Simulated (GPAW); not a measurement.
Wanted: an ASE script for a GPAW 26.7.0 run.

```
Task                : equation of state
Functional          : PBEsol
Potentials or basis : PAW data sets generated in the run's folder for this functional
Cutoff              : 600 eV
Basis               : pw
k mesh              : 8 × 8 × 8
Occupations         : fermi-dirac, width 0.05 eV
Spin                : no spin polarisation
Maxiter             : 150
Eos scales          : [0.94, 0.96, 0.98, 1.0, 1.02, 1.04, 1.06]
```

The system is Al2Pd.

```
Pd Al
1.0
     0.00000    2.94954    2.94954
     2.94954    0.00000    2.94954
     2.94954    2.94954    0.00000
Pd Al
1 2
Direct
  0.00000 0.00000 0.00000
  0.75000 0.75000 0.75000
  0.25000 0.25000 0.25000
```

The cell comes from a database or a generator and needn't be the stable form of this composition.

These files were run (other wordings do the same):

run.py

```python
from ase import Atoms
from ase.eos import EquationOfState
from ase.io import Trajectory
from ase.units import GPa
from gpaw import GPAW, PW, setup_paths

setup_paths.insert(0, '.')

atoms = Atoms(['Pd', 'Al', 'Al'],
              cell=[[0.0, 2.9495355677, 2.9495355677],
                    [2.9495355677, 0.0, 2.9495355677],
                    [2.9495355677, 2.9495355677, 0.0]],
              scaled_positions=[[0.0, 0.0, 0.0],
                                [0.75, 0.75, 0.75],
                                [0.25, 0.25, 0.25]],
              pbc=True)

traj = Trajectory('eos.traj', 'w')
volumes, energies = [], []
for x in [0.94, 0.96, 0.98, 1.0, 1.02, 1.04, 1.06]:
    a = atoms.copy()
    a.set_cell(atoms.cell * x**(1 / 3), scale_atoms=True)
    calc = GPAW(mode=PW(600),
                xc='PBEsol',
                kpts={'size': (8, 8, 8), 'gamma': True},
                occupations={'name': 'fermi-dirac', 'width': 0.05},
                nbands=23,
                convergence={'density': 1e-05, 'energy': 1e-05},
                maxiter=150,
                txt=f'eos-{x:.2f}.txt')
    a.calc = calc
    energies.append(a.get_potential_energy(force_consistent=True))
    volumes.append(a.get_volume())
    p = -a.get_stress()[:3].mean() / GPa
    calc.write(f'eos-{x:.2f}.gpw')
    traj.write(a)
    print(f'{x:.2f} {volumes[-1]:10.4f} A^3 {energies[-1]:14.6f} eV {p:9.3f} GPa', flush=True)

v0, e0, B = EquationOfState(volumes, energies, eos='birchmurnaghan').fit()
print(f'V0 = {v0:.4f} A^3, E0 = {e0:.6f} eV, B0 = {B / GPa:.2f} GPa')
```

Potentials or basis: PAW data sets generated in the run's folder for this functional, pw.

Command:

```bash
$ gpaw-setup -f PBEsol Al Pd
$ OMP_NUM_THREADS=1 python run.py
```

Results of the run:

```
Equilibrium volume                      : 17.05 Å³/atom
Bulk modulus                            : 119 GPa
Pressure derivative of the bulk modulus : 4.5
```

Wall time 3.2 min on 1 thread of Arm Neoverse V1 (shared host), peak memory 0.24 GiB.
